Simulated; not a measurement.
# InH3+ (doublet): one geometry, many settings at distance In1–H3 = 2.011 Å

What do other methods and options give for InH3+ (doublet) at this geometry, and how long do they take?

Method: the settings change from run to run; program: unnamed code, Gaussian basis.

39 further runs of the same task are left out: 21 for a known fault of the program, 15 that didn't finish, 3 set aside as unsound or not needed.

### Step 1. The system

The geometry derives from a PBE0/def2-TZVP stationary point (not a proven minimum). One bond is set to the value named and the two fragments are kept rigid. No spin-orbit coupling is included. Elements past krypton take def2 core potentials.

4 atoms, charge 1, spin multiplicity 2.

Atoms are counted from 1 here; the program's logs count them from 0.

Bond lengths: In1–H3 2.011 Å, In1–H4 1.668 Å. Angles: H3–In1–H4 174.7°.

Coordinates:

```
In    0.0000   -0.0186    0.0035
H     0.0000    2.3333   -0.0655
H     0.0000   -0.1698   -2.0018
H     0.0000   -0.0481    1.6716
```

### Step 2. MP2 on UHF/def2-mTZVP

Contents of in.yaml:

```yaml
crystal:
  periodic: [false, false, false]
  atoms:
    - {symbol: In, position_ang: [0.000000, -0.018570, 0.003474]}
    - {symbol: H, position_ang: [0.000000, 2.333269, -0.065514]}
    - {symbol: H, position_ang: [0.000000, -0.169831, -2.001829]}
    - {symbol: H, position_ang: [0.000000, -0.048116, 1.671596]}
basis:
  gaussian: {orbitals: def2-mTZVP}
total_charge: 1
magnetization: {spin_polarized: true, initial_magnetization: 1}
correlation: {method: mp2, electrons: outside_noble_gas}
scf: {lower_state_search: off}
output: {forces: true}
```

Launch:

```console
$ dft run in.yaml --threads 1 --pin off --events-out ev --progress --plain --max-ram 2393MiB
```

Output:

```text
Functional definition: HF
  name "HF"
  cite "Fock, Z. Phys. 61, 126 (1930) doi:10.1007/BF01340294"
  parent pbe
  exchange = exact_x
  correlation = 0
these checks for a lower state are left out or cut short: starts, cluster_reference, orbital_swaps, neighbouring_geometries, increment
546 factors; integrals over basis functions are off by at most 2.1e-4 eV
mean field evaluation 1: about -5184.6385 eV, gradient 6.8e0 eV
mean field evaluation 2: about -5184.6636 eV, gradient 6.8e0 eV
mean field evaluation 4: about -5185.6135 eV, gradient 6.4e-1 eV
mean field evaluation 8: about -5185.6256 eV, gradient 1.2e-1 eV
mean field evaluation 16: about -5185.6263 eV, gradient 2.0e-6 eV
mean field -5185.62625813 eV, -190.5682500427 hartree, gradient 2.0e-6 eV, S^2 0.758482; 0 other end points of the search recorded, 0 dependent functions left out
9 core orbitals not correlated: weight in the atoms' cores, before any rotation towards them, 0.995 or more for the frozen orbitals, at most 0.003 for the correlated occupied ones
reference -5185.62625813 eV, -190.5682500427 hartree; 3, 2 occupied and 33, 34 virtual orbitals, 546 factors
second order -1.12179123 eV of doubles, -0.00000000 eV of singles
the calculation of the forces begins
Total energy: -5186.74804937 eV, -190.6094751102 hartree
Atom 0 at     0.000000    -0.018570     0.003474 Å, force    -0.000000    -0.426840    -3.081410 eV/Å
Atom 1 at     0.000000     2.333269    -0.065514 Å, force     0.000000     0.249155    -0.008106 eV/Å
Atom 2 at     0.000000    -0.169831    -2.001829 Å, force     0.000000     0.193772     2.647575 eV/Å
Atom 3 at     0.000000    -0.048116     1.671596 Å, force     0.000000    -0.016088     0.441941 eV/Å
Dipole moment:    -0.000000     0.145695     0.024719 e Å
Checks for a lower state left out: starts, cluster_reference, orbital_swaps, neighbouring_geometries, increment
```

Wall time 0.66 s (1 thread of Intel Xeon 6975P-C, shared host).

From the report: ⟨S²⟩ of the determinant 0.758 (pure doublet: 0.75).

### Step 3. MRCISD+Q(relaxed)(5,4)/def2-SVP

Contents of in.yaml:

```yaml
crystal:
  periodic: [false, false, false]
  atoms:
    - {symbol: In, position_ang: [0.000000, -0.018570, 0.003474]}
    - {symbol: H, position_ang: [0.000000, 2.333269, -0.065514]}
    - {symbol: H, position_ang: [0.000000, -0.169831, -2.001829]}
    - {symbol: H, position_ang: [0.000000, -0.048116, 1.671596]}
basis:
  gaussian: {orbitals: def2-SVP}
total_charge: 1
magnetization: {spin_polarized: false, initial_magnetization: 1}
correlation: {method: fic_mrcisd_q_relaxed, electrons: outside_noble_gas, active_space: {window: {electrons: 5, orbitals: 4}}}
accuracy: high
```

The command is unchanged.

Output:

```text
Functional definition: HF
  name "HF"
  cite "Fock, Z. Phys. 61, 126 (1930) doi:10.1007/BF01340294"
  parent pbe
  exchange = exact_x
  correlation = 0
957 factors; integrals over basis functions are off by at most 2.9e-9 eV
mean field evaluation 1: about -5184.6184 eV, gradient 7.9e0 eV
mean field evaluation 2: about -5184.6228 eV, gradient 7.9e0 eV
mean field evaluation 4: about -5185.5844 eV, gradient 6.3e-1 eV
mean field evaluation 8: about -5185.5865 eV, gradient 7.4e-4 eV
mean field -5185.58645233 eV, -190.5667872064 hartree, gradient 2.8e-8 eV, S^2 0.750000; 0 other end points of the search recorded, 0 dependent functions left out
reference -5185.58645233 eV, -190.5667872064 hartree; 12, 11 occupied and 29, 30 virtual orbitals, 957 factors
state -5186.23436536 eV, -190.5905975709 hartree
contracted CI cycle   1: correlation 0.00000000 eV, 0.0000000000 hartree, residual 7.77e0 eV
contracted CI cycle   2: correlation -1.16155305 eV, -0.0426862874 hartree, residual 1.95e0 eV
contracted CI cycle   3: correlation -1.23283303 eV, -0.0453057782 hartree, residual 8.62e-1 eV
contracted CI cycle   4: correlation -1.24803077 eV, -0.0458642847 hartree, residual 3.18e-1 eV
contracted CI cycle   5: correlation -1.25067855 eV, -0.0459615891 hartree, residual 1.56e-1 eV
contracted CI cycle   6: correlation -1.25125021 eV, -0.0459825971 hartree, residual 6.26e-2 eV
contracted CI cycle   7: correlation -1.25134237 eV, -0.0459859840 hartree, residual 2.58e-2 eV
contracted CI cycle   8: correlation -1.25135845 eV, -0.0459865747 hartree, residual 1.25e-2 eV
contracted CI cycle   9: correlation -1.25136166 eV, -0.0459866929 hartree, residual 4.61e-3 eV
contracted CI cycle  10: correlation -1.25136223 eV, -0.0459867138 hartree, residual 1.74e-3 eV
contracted CI cycle  11: correlation -1.25136231 eV, -0.0459867166 hartree, residual 6.77e-4 eV
contracted CI cycle  12: correlation -1.25136232 eV, -0.0459867171 hartree, residual 3.58e-4 eV
contracted CI cycle  13: correlation -1.25136233 eV, -0.0459867173 hartree, residual 1.78e-4 eV
contracted CI cycle  14: correlation -1.25136233 eV, -0.0459867173 hartree, residual 9.49e-5 eV
contracted CI cycle  15: correlation -1.25136233 eV, -0.0459867173 hartree, residual 3.76e-5 eV
contracted CI cycle  16: correlation -1.25136233 eV, -0.0459867173 hartree, residual 1.49e-5 eV
contracted CI cycle  17: correlation -1.25136233 eV, -0.0459867173 hartree, residual 5.20e-6 eV
contracted CI cycle  18: correlation -1.25136233 eV, -0.0459867173 hartree, residual 2.09e-6 eV
state -5186.23436536 eV, -190.5905975709 hartree; corrected -5187.53167722 eV, -190.6382729027 hartree
state -5186.06761036 eV, -190.5844694380 hartree
contracted CI cycle   1: correlation 0.00000000 eV, 0.0000000000 hartree, residual 7.91e0 eV
contracted CI cycle   2: correlation -1.25479414 eV, -0.0461128340 hartree, residual 2.44e0 eV
contracted CI cycle   3: correlation -1.36943061 eV, -0.0503256465 hartree, residual 1.24e0 eV
contracted CI cycle   4: correlation -1.40104141 eV, -0.0514873222 hartree, residual 5.00e-1 eV
contracted CI cycle   5: correlation -1.40747053 eV, -0.0517235881 hartree, residual 2.32e-1 eV
contracted CI cycle   6: correlation -1.40872600 eV, -0.0517697257 hartree, residual 1.00e-1 eV
contracted CI cycle   7: correlation -1.40894056 eV, -0.0517776107 hartree, residual 3.80e-2 eV
contracted CI cycle   8: correlation -1.40897668 eV, -0.0517789378 hartree, residual 1.69e-2 eV
contracted CI cycle   9: correlation -1.40898539 eV, -0.0517792579 hartree, residual 9.71e-3 eV
contracted CI cycle  10: correlation -1.40898821 eV, -0.0517793617 hartree, residual 4.93e-3 eV
contracted CI cycle  11: correlation -1.40898889 eV, -0.0517793868 hartree, residual 2.33e-3 eV
contracted CI cycle  12: correlation -1.40898905 eV, -0.0517793924 hartree, residual 1.13e-3 eV
contracted CI cycle  13: correlation -1.40898908 eV, -0.0517793937 hartree, residual 5.71e-4 eV
contracted CI cycle  14: correlation -1.40898909 eV, -0.0517793940 hartree, residual 2.42e-4 eV
contracted CI cycle  15: correlation -1.40898909 eV, -0.0517793940 hartree, residual 9.75e-5 eV
contracted CI cycle  16: correlation -1.40898909 eV, -0.0517793940 hartree, residual 3.83e-5 eV
contracted CI cycle  17: correlation -1.40898909 eV, -0.0517793940 hartree, residual 1.69e-5 eV
contracted CI cycle  18: correlation -1.40898909 eV, -0.0517793940 hartree, residual 7.53e-6 eV
contracted CI cycle  19: correlation -1.40898909 eV, -0.0517793940 hartree, residual 2.95e-6 eV
state -5186.06761036 eV, -190.5844694380 hartree; corrected -5187.54296810 eV, -190.6386878347 hartree
state -5186.06761036 eV, -190.5844694380 hartree; corrected -5187.54296810 eV, -190.6386878347 hartree
the orbitals are reached from a further start. From the first start the search ends at -5186.23409192 eV, -190.5905875222 hartree
WARN: the results are in doubt because another end's mean lies 0.167 eV lower, and its corrected mean 0.011 eV higher
Total energy: -5187.54296810 eV, -190.6386878347 hartree
In doubt: another end's mean lies 0.167 eV lower, and its corrected mean 0.011 eV higher
```

Wall time 3.1 s (1 thread of Intel Xeon 6975P-C, shared host).

From the report: 24 determinants; active occupations 2.00, 1.96, 1.00, 0.04. The program marks this result as in doubt; its last lines say why.

### Step 4. CCSDT on UHF/def2-SVP

Changes to in.yaml since step 3:

```diff
@@ -10,4 +10,3 @@
 total_charge: 1
-magnetization: {spin_polarized: false, initial_magnetization: 1}
-correlation: {method: fic_mrcisd_q_relaxed, electrons: outside_noble_gas, active_space: {window: {electrons: 5, orbitals: 4}}}
-accuracy: high
+magnetization: {spin_polarized: true, initial_magnetization: 1}
+correlation: {method: ccsdt, electrons: outside_noble_gas}
```

The command is unchanged.

Output (excerpt; [...] marks lines left out):

```text
Functional definition: HF
  name "HF"
  cite "Fock, Z. Phys. 61, 126 (1930) doi:10.1007/BF01340294"
  parent pbe
[...]
870 factors; integrals over basis functions are off by at most 2.5e-7 eV
[...]
mean field -5185.59982304 eV, -190.5672785711 hartree, gradient 4.9e-6 eV, S^2 0.756922; 3 other end points of the search recorded, 0 dependent functions left out
determinant -5185.59982304 eV, -190.5672785711 hartree, with singles and doubles -5187.48778148 eV, -190.6366597637 hartree
determinant -5182.24516969 eV, -190.4439973343 hartree, with singles and doubles -5184.27016173 eV, -190.5184144189 hartree
9 core orbitals not correlated: weight in the atoms' cores, before any rotation towards them, 0.995 or more for the frozen orbitals, at most 0.003 for the correlated occupied ones
reference -5185.59982304 eV, -190.5672785711 hartree; 3, 2 occupied and 29, 30 virtual orbitals, 870 factors
second order -1.33964421 eV of doubles, -0.00000000 eV of singles
cycle   1  -1.65987216 eV  change   -3.2e-1 eV  update   5.8e-2
[...]
cycle  19  -1.90259168 eV  change    3.5e-7 eV  update   3.6e-7
Total energy: -5187.50241473 eV, -190.6371975259 hartree
```

It took 2.2 s on 1 thread of Intel Xeon 6975P-C, shared host.

From the report: ⟨S²⟩ of the determinant 0.757 (pure doublet: 0.75); correlation -1.9026 eV; T1 0.021; largest double amplitude 0.12.

### Step 5. CISD/def2-SVP

Changes to in.yaml since step 4:

```diff
@@ -10,3 +10,3 @@
 total_charge: 1
-magnetization: {spin_polarized: true, initial_magnetization: 1}
-correlation: {method: ccsdt, electrons: outside_noble_gas}
+magnetization: {spin_polarized: false, initial_magnetization: 1}
+correlation: {active_space: {ras: {orbitals: [7, 1, 29], electrons: 15, max_holes: 2, max_particles: 2}, fixed_orbitals: true}}
```

The command is unchanged.

Output:

```text
Functional definition: HF
  name "HF"
  cite "Fock, Z. Phys. 61, 126 (1930) doi:10.1007/BF01340294"
  parent pbe
  exchange = exact_x
  correlation = 0
492 factors; integrals over basis functions are off by at most 6.8e-4 eV
mean field evaluation 1: about -5184.6076 eV, gradient 7.9e0 eV
mean field evaluation 2: about -5184.6222 eV, gradient 7.9e0 eV
mean field evaluation 4: about -5185.5838 eV, gradient 6.3e-1 eV
mean field evaluation 8: about -5185.5861 eV, gradient 1.7e-1 eV
mean field -5185.58638735 eV, -190.5667848186 hartree, gradient 2.7e-6 eV, S^2 0.750000; 0 other end points of the search recorded, 0 dependent functions left out
reference -5185.58638735 eV, -190.5667848186 hartree; 12, 11 occupied and 29, 30 virtual orbitals, 492 factors
state -5188.13237863 eV, -190.6603482722 hartree
Total energy: -5188.13237863 eV, -190.6603482722 hartree
```

Wall time 2.8 s (1 thread of Intel Xeon 6975P-C, shared host).

From the report: 55,331 determinants.

[end of part 1 of 2]
